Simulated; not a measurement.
# C₃H₈Si: single points with varied inputs

Aim: run C₃H₈Si under a spread of inputs, and see what each costs and gives.

The runs use an electronic-structure code, Gaussian basis; the settings change from run to run.

### Step 1. The geometry

The geometry comes from an earlier relaxation with PBE0-D4 in a triple-zeta def2 set; it is a stationary point, not always the lowest conformer.

SMILES `C[SiH]1CC1`, 12 atoms, charge 0, spin multiplicity 1.

Atoms are counted from 1 here; the program's logs count them from 0.

Bond lengths: C1–Si2 1.862 Å, C1–H5 1.092 Å, C1–H6 1.092 Å, C1–H7 1.092 Å, Si2–C3 1.844 Å, Si2–C4 1.844 Å, Si2–H8 1.481 Å, C3–C4 1.551 Å, C3–H9 1.086 Å, C3–H10 1.085 Å, C4–H11 1.086 Å, C4–H12 1.085 Å. Angles: Si2–C1–H5 111.2°, Si2–C1–H6 111.2°, Si2–C1–H7 109.9°, H5–C1–H6 108.1°, H5–C1–H7 108.2°, H6–C1–H7 108.2°, C1–Si2–C3 120.7°, C1–Si2–C4 120.7°, C1–Si2–H8 115.0°, C3–Si2–C4 49.8°, C3–Si2–H8 117.6°, C4–Si2–H8 117.6°, Si2–C3–C4 65.1°, Si2–C3–H9 119.5°, Si2–C3–H10 120.0°, C4–C3–H9 115.9°, C4–C3–H10 116.1°, H9–C3–H10 112.3° and more.

### Step 2. B3LYP5/aug-pcseg-2

Set apart from the defaults: density fitting with def2-universal-jkfit.

Contents of in.yaml:

```yaml
crystal:
  periodic: [false, false, false]
  atoms:
    - {symbol: C, position_ang: [-1.162022, 1.270862, -0.700516]}
    - {symbol: Si, position_ang: [-0.552541, -0.097309, 0.405891]}
    - {symbol: C, position_ang: [1.241225, -0.261149, 0.800994]}
    - {symbol: C, position_ang: [0.694443, -1.313778, -0.198904]}
    - {symbol: H, position_ang: [-2.045845, 0.959838, -1.262050]}
    - {symbol: H, position_ang: [-1.422525, 2.159759, -0.121545]}
    - {symbol: H, position_ang: [-0.382722, 1.545080, -1.414915]}
    - {symbol: H, position_ang: [-1.525410, -0.558683, 1.423127]}
    - {symbol: H, position_ang: [1.946148, 0.457504, 0.393747]}
    - {symbol: H, position_ang: [1.551962, -0.639495, 1.769480]}
    - {symbol: H, position_ang: [1.065904, -1.238471, -1.216523]}
    - {symbol: H, position_ang: [0.668385, -2.339260, 0.155216]}
basis:
  gaussian: {orbitals: aug-pcseg-2, fitting: {mean_field: def2-universal-jkfit}}
hamiltonian: {xc: {name: B3LYP5}}
```

On the command line:

```bash
> dft run in.yaml --threads 2 --pin off --events-out ev --progress --plain --max-ram 4352MiB
```

Output:

```text
Functional definition: B3LYP5
  name "B3LYP5"
  cite "Stephens, Devlin, Chabalowski & Frisch, J. Phys. Chem. 98, 11623 (1994) doi:10.1021/j100096a001"
  cite "Becke, Phys. Rev. A 38, 3098 (1988) doi:10.1103/PhysRevA.38.3098"
  cite "Lee, Yang & Parr, Phys. Rev. B 37, 785 (1988) doi:10.1103/PhysRevB.37.785"
  cite "Vosko, Wilk & Nusair, Can. J. Phys. 58, 1200 (1980) doi:10.1139/p80-159"
  parameter a0 = 0.2
  parameter ax = 0.72
  parameter ac = 0.81
  exchange = (1 - a0 - ax)*slater_x + ax*b88_x + a0*exact_x
  correlation = (1 - ac)*vwn5_c + ac*lyp_c
497 factors; integrals over basis functions are off by at most 1.2e0 eV
mean field evaluation 1: about -11099.1486 eV, gradient 8.7e1 eV
mean field evaluation 2: about -11071.2128 eV, gradient 1.3e2 eV
mean field evaluation 4: about -11116.6602 eV, gradient 1.1e1 eV
mean field evaluation 8: about -11116.9479 eV, gradient 1.1e-1 eV
mean field -11116.94792571 eV, -408.5403009319 hartree, gradient 6.3e-5 eV, S^2 0.000000; 0 other end points of the search recorded, 0 dependent functions left out
reference -11116.94826554 eV, -408.5403134205 hartree; 20, 20 occupied and 352, 352 virtual orbitals, 497 factors
Total energy: -11116.94826554 eV, -408.5403134205 hartree
```

It took 7 s on 2 threads of Arm Neoverse V2, shared host; peak memory 0.61 GiB.

### Step 3. B3LYP/STO-3G

Set apart from the defaults: relativity set to scalar.

in.yaml, as its differences from that of step 2:

```diff
@@ -16,3 +16,4 @@
 basis:
-  gaussian: {orbitals: aug-pcseg-2, fitting: {mean_field: def2-universal-jkfit}}
-hamiltonian: {xc: {name: B3LYP5}}
+  gaussian: {orbitals: STO-3G}
+hamiltonian: {xc: {name: B3LYP}, pseudopotentials: {relativity: scalar}}
+output: {forces: true}
```

Launched as before.

Output, shortened:

```text
Functional definition: B3LYP
  name "B3LYP"
  cite "Stephens, Devlin, Chabalowski & Frisch, J. Phys. Chem. 98, 11623 (1994) doi:10.1021/j100096a001"
  cite "Becke, Phys. Rev. A 38, 3098 (1988) doi:10.1103/PhysRevA.38.3098"
  cite "Lee, Yang & Parr, Phys. Rev. B 37, 785 (1988) doi:10.1103/PhysRevB.37.785"
  cite "Vosko, Wilk & Nusair, Can. J. Phys. 58, 1200 (1980) doi:10.1139/p80-159"
[...]
415 factors; integrals over basis functions are off by at most 3.1e-5 eV
[...]
mean field -11002.45646873 eV, -404.3328174929 hartree, gradient 1.1e-5 eV, S^2 0.000000; 0 other end points of the search recorded, 0 dependent functions left out
[...]
reference -11002.45666570 eV, -404.3328247316 hartree; 20, 20 occupied and 12, 12 virtual orbitals, 415 factors
Total energy: -11002.45666570 eV, -404.3328247316 hartree
Relativity: scalar
[...]
Atom 2 at     1.241225    -0.261149     0.800994 Å, force    -0.322999     0.387054     0.147325 eV/Å
Atom 3 at     0.694443    -1.313778    -0.198904 Å, force    -0.495281     0.054924    -0.165228 eV/Å
Atom 4 at    -2.045845     0.959838    -1.262050 Å, force    -0.176903    -0.018591    -0.126651 eV/Å
Atom 5 at    -1.422525     2.159759    -0.121545 Å, force    -0.066559     0.193760     0.075223 eV/Å
Atom 6 at    -0.382722     1.545080    -1.414915 Å, force     0.084317     0.117446    -0.169735 eV/Å
Atom 7 at    -1.525410    -0.558683     1.423127 Å, force     0.602603     0.270508    -0.613845 eV/Å
Atom 8 at     1.946148     0.457504     0.393747 Å, force     0.283891     0.191954    -0.115476 eV/Å
Atom 9 at     1.551962    -0.639495     1.769480 Å, force     0.145253    -0.124228     0.325653 eV/Å
Atom 10 at     1.065904    -1.238471    -1.216523 Å, force     0.173652    -0.018875    -0.316759 eV/Å
Atom 11 at     0.668385    -2.339260     0.155216 Å, force     0.021263    -0.364062     0.097187 eV/Å
Dipole moment:    -0.167986     0.110152    -0.024087 e Å
```

It took 0.8 s on 2 threads of Arm Neoverse V2, shared host.

Largest force 1.094 eV/Å, dipole 0.97 D.

### Step 4. revPBE0/6-31G

Set apart from the defaults: coordinates scaled by 1.12, D3(BJ) with three-body dispersion.

Contents of in.yaml:

```yaml
crystal:
  periodic: [false, false, false]
  atoms:
    - {symbol: C, position_ang: [-1.301465, 1.423366, -0.784578]}
    - {symbol: Si, position_ang: [-0.618846, -0.108986, 0.454598]}
    - {symbol: C, position_ang: [1.390171, -0.292487, 0.897113]}
    - {symbol: C, position_ang: [0.777777, -1.471431, -0.222772]}
    - {symbol: H, position_ang: [-2.291347, 1.075019, -1.413497]}
    - {symbol: H, position_ang: [-1.593227, 2.418930, -0.136130]}
    - {symbol: H, position_ang: [-0.428648, 1.730489, -1.584705]}
    - {symbol: H, position_ang: [-1.708459, -0.625724, 1.593902]}
    - {symbol: H, position_ang: [2.179686, 0.512405, 0.440996]}
    - {symbol: H, position_ang: [1.738197, -0.716235, 1.981817]}
    - {symbol: H, position_ang: [1.193812, -1.387087, -1.362506]}
    - {symbol: H, position_ang: [0.748591, -2.619971, 0.173842]}
basis:
  gaussian: {orbitals: 6-31G}
hamiltonian: {xc: {name: revPBE0}, dispersion: d3bjatm}
```

Launched as before.

Output, shortened:

```text
Functional definition: revPBE0
  name "revPBE0"
  cite "Zhang & Yang, Phys. Rev. Lett. 80, 890 (1998) doi:10.1103/PhysRevLett.80.890"
  cite "Adamo & Barone, J. Chem. Phys. 110, 6158 (1999) doi:10.1063/1.478522"
  cite "Perdew, Burke & Ernzerhof, Phys. Rev. Lett. 77, 3865 (1996) doi:10.1103/PhysRevLett.77.3865"
[...]
777 factors; integrals over basis functions are off by at most 2.3e-4 eV
[...]
mean field -11110.99693180 eV, -408.3216059393 hartree, gradient 1.3e-5 eV, S^2 0.000000; 0 other end points of the search recorded, 0 dependent functions left out
reference -11110.99695882 eV, -408.3216069324 hartree; 20, 20 occupied and 36, 36 virtual orbitals, 777 factors
Total energy: -11111.46334300 eV, -408.3387462348 hartree
```

It took 0.9 s on 2 threads of Arm Neoverse V2, shared host.

### Step 5. revPBE/6-31G

Options: atoms shaken by 0.08 Å.

Contents of in.yaml:

```yaml
crystal:
  periodic: [false, false, false]
  atoms:
    - {symbol: C, position_ang: [-1.178766, 1.285404, -0.637645]}
    - {symbol: Si, position_ang: [-0.570860, -0.136101, 0.273058]}
    - {symbol: C, position_ang: [1.260399, -0.204719, 0.856560]}
    - {symbol: C, position_ang: [0.850235, -1.369648, -0.263076]}
    - {symbol: H, position_ang: [-1.961360, 0.938006, -1.321870]}
    - {symbol: H, position_ang: [-1.463153, 2.134283, -0.235061]}
    - {symbol: H, position_ang: [-0.355905, 1.566908, -1.530483]}
    - {symbol: H, position_ang: [-1.505681, -0.718571, 1.477984]}
    - {symbol: H, position_ang: [1.904368, 0.364395, 0.418903]}
    - {symbol: H, position_ang: [1.494976, -0.631222, 1.772019]}
    - {symbol: H, position_ang: [1.080042, -1.397774, -1.262420]}
    - {symbol: H, position_ang: [0.694224, -2.387429, 0.227869]}
basis:
  gaussian: {orbitals: 6-31G}
hamiltonian: {xc: {name: revPBE}}
```

Launched as before.

Output:

```text
Functional definition: revPBE
  name "revPBE"
  cite "Zhang & Yang, Phys. Rev. Lett. 80, 890 (1998) doi:10.1103/PhysRevLett.80.890"
  cite "Perdew, Burke & Ernzerhof, Phys. Rev. Lett. 77, 3865 (1996) doi:10.1103/PhysRevLett.77.3865"
  parameter kappa = 1.245
  parameter beta = 0.06672455060314922
  exchange = pbe_x(kappa = kappa, mu = beta*pi^2/3)
  correlation = pbe_c(beta = beta)
777 factors; integrals over basis functions are off by at most 2.2e-4 eV
mean field evaluation 1: about -11099.3155 eV, gradient 7.0e1 eV
mean field evaluation 2: about -11078.9353 eV, gradient 1.0e2 eV
mean field evaluation 4: about -11111.7799 eV, gradient 1.0e1 eV
mean field evaluation 8: about -11112.0597 eV, gradient 1.6e-1 eV
mean field -11112.05979875 eV, -408.3606655795 hartree, gradient 3.1e-5 eV, S^2 0.000000; 0 other end points of the search recorded, 0 dependent functions left out
reference -11112.05983361 eV, -408.3606668605 hartree; 20, 20 occupied and 36, 36 virtual orbitals, 777 factors
Total energy: -11112.05983361 eV, -408.3606668605 hartree
```

It took 0.75 s on 2 threads of Arm Neoverse V2, shared host.

### Step 6. r2SCANh/def2-mTZVPP

Options: the search for lower states set to light.

Contents of in.yaml:

```yaml
crystal:
  periodic: [false, false, false]
  atoms:
    - {symbol: C, position_ang: [-1.162022, 1.270862, -0.700516]}
    - {symbol: Si, position_ang: [-0.552541, -0.097309, 0.405891]}
    - {symbol: C, position_ang: [1.241225, -0.261149, 0.800994]}
    - {symbol: C, position_ang: [0.694443, -1.313778, -0.198904]}
    - {symbol: H, position_ang: [-2.045845, 0.959838, -1.262050]}
    - {symbol: H, position_ang: [-1.422525, 2.159759, -0.121545]}
    - {symbol: H, position_ang: [-0.382722, 1.545080, -1.414915]}
    - {symbol: H, position_ang: [-1.525410, -0.558683, 1.423127]}
    - {symbol: H, position_ang: [1.946148, 0.457504, 0.393747]}
    - {symbol: H, position_ang: [1.551962, -0.639495, 1.769480]}
    - {symbol: H, position_ang: [1.065904, -1.238471, -1.216523]}
    - {symbol: H, position_ang: [0.668385, -2.339260, 0.155216]}
basis:
  gaussian: {orbitals: def2-mTZVPP}
hamiltonian: {xc: {name: r2SCANh}}
scf: {lower_state_search: light}
output: {forces: true}
```

Same command.

Output, shortened:

```text
Functional definition: r2SCANh
  name "r2SCANh"
  cite "Bursch, Neugebauer, Ehlert & Grimme, J. Chem. Phys. 156, 134105 (2022) doi:10.1063/5.0086040"
  cite "Furness, Kaplan, Ning, Perdew & Sun, J. Phys. Chem. Lett. 11, 8208 (2020) doi:10.1021/acs.jpclett.0c02405"
  cite "Furness, Kaplan, Ning, Perdew & Sun, J. Phys. Chem. Lett. 11, 9248 (2020) doi:10.1021/acs.jpclett.0c03077"
  parent r2scan
[...]
1168 factors; integrals over basis functions are off by at most 9.7e-4 eV
[...]
mean field -11116.64617057 eV, -408.5292116350 hartree, gradient 3.1e-5 eV, S^2 0.000000; 0 other end points of the search recorded, 0 dependent functions left out
[...]
reference -11116.64618074 eV, -408.5292120089 hartree; 20, 20 occupied and 104, 104 virtual orbitals, 1168 factors
Total energy: -11116.64618074 eV, -408.5292120089 hartree
[...]
Atom 2 at     1.241225    -0.261149     0.800994 Å, force     0.126865     0.036401     0.066398 eV/Å
Atom 3 at     0.694443    -1.313778    -0.198904 Å, force     0.047434    -0.116833    -0.077106 eV/Å
Atom 4 at    -2.045845     0.959838    -1.262050 Å, force     0.025241     0.026906     0.004173 eV/Å
Atom 5 at    -1.422525     2.159759    -0.121545 Å, force     0.004209    -0.013651    -0.034328 eV/Å
Atom 6 at    -0.382722     1.545080    -1.414915 Å, force    -0.034508     0.006068     0.012402 eV/Å
Atom 7 at    -1.525410    -0.558683     1.423127 Å, force     0.046737     0.012753    -0.038841 eV/Å
Atom 8 at     1.946148     0.457504     0.393747 Å, force    -0.013446    -0.014857     0.003786 eV/Å
Atom 9 at     1.551962    -0.639495     1.769480 Å, force    -0.005858     0.003458    -0.017885 eV/Å
Atom 10 at     1.065904    -1.238471    -1.216523 Å, force    -0.004900     0.002543     0.019660 eV/Å
Atom 11 at     0.668385    -2.339260     0.155216 Å, force     0.002419     0.018605    -0.003881 eV/Å
Dipole moment:    -0.062202     0.125374    -0.097922 e Å
```

Wall time 3.6 s (2 threads of Arm Neoverse V2, shared host).

Largest force 0.203 eV/Å, dipole 0.82 D.

(Part 1 of 2 ends here.)
